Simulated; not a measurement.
Relaxation of a periodic cell of 17 atoms, Mg8GaO8 (host MgO, host structure Fm-3m, interstitial Ga), to a largest force component of 0.03 eV/Å in at most 60 steps.

All numbers below come from DFT PBE-D3(BJ), scalar-relativistic, plane waves, PAW. Settings: PAW set soft_1, cutoff 420 eV, k mesh 3x3x3, gaussian smearing 0.02 eV, spin collinear.

```xyz
17
Lattice="0.0000 4.4080 4.4080 4.4080 0.0000 4.4080 4.4080 4.4080 0.0000" Properties=species:S:1:pos:R:3
Mg 0.000 0.000 0.000
O 2.204 2.204 2.204
Mg 2.204 2.204 0.000
O 4.408 4.408 2.204
Mg 2.204 0.000 2.204
O 4.408 2.204 4.408
Mg 4.408 2.204 2.204
O 6.612 4.408 4.408
Mg 0.000 2.204 2.204
O 2.204 4.408 4.408
Mg 2.204 4.408 2.204
O 4.408 6.612 4.408
Mg 2.204 2.204 4.408
O 4.408 4.408 6.612
Mg 4.408 4.408 4.408
O 6.612 6.612 6.612
Ga 3.335 7.727 5.529
```

Task: Where does it end, and by what steps?

Result: It converged. The force dipped under the threshold on the way, but the program's further checks kept it going. Limits of this set-up: coarse k mesh, a small cell, in which the defect meets its images. After 24 steps the energy has fallen by 9.361 eV; Mg7 moved furthest, 1.31 Å. Parted: O2–Mg7 (2.20 → 3.43 Å), O4–Mg7 (2.20 → 3.43 Å), Mg7–O12 (2.20 → 3.43 Å), O8–Ga17 (1.93 → 3.20 Å). Joined: Mg7–O10 (3.82 → 2.11 Å).

```tsv
step	energy less start (eV)	largest force component (eV/Å)	accepted
0	0.0000	6.686	yes
1	-6.1465	2.440	yes
2	-7.9834	0.451	yes
3	-8.0932	0.150	yes
4	-8.1122	0.134	yes
5	-8.1217	0.022	yes
6	-8.1217	0.022	yes
7	-8.1220	0.018	yes
8	-8.1223	0.027	yes
9	-8.1218	0.131	no
10	-8.1236	0.078	yes
11	-8.1245	0.115	yes
12	-8.1258	0.140	yes
13	-8.1494	0.328	yes
14	-8.0985	0.620	no
15	-8.1990	0.479	yes
16	-8.2590	0.326	yes
17	-8.2968	0.352	yes
18	-8.5550	0.509	yes
19	-8.8173	0.888	yes
20	-9.1567	0.399	yes
21	-9.2672	0.692	yes
22	-9.3502	0.115	yes
23	-9.3600	0.033	yes
24	-9.3610	0.013	yes
```

```xyz
17
Lattice="0.0000 4.4080 4.4080 4.4080 0.0000 4.4080 4.4080 4.4080 0.0000" Properties=species:S:1:pos:R:3
Mg -0.231 0.114 0.176
O 1.910 2.199 2.178
Mg 2.382 2.436 -0.112
O 4.384 4.705 2.211
Mg 2.111 0.134 2.137
O 4.246 2.236 4.486
Mg 5.167 1.447 2.963
O 6.479 4.543 4.274
Mg -0.099 2.305 2.104
O 1.976 4.638 4.179
Mg 2.090 4.234 1.971
O 4.416 6.640 4.113
Mg 2.072 2.273 4.314
O 4.378 4.332 6.450
Mg 4.342 4.503 4.275
O 6.691 6.775 6.582
Ga 3.917 7.107 6.122
```

Run time: 9.5 min on 4 threads of Arm Neoverse V2, with other jobs on the host, peak memory 1.5 GiB.
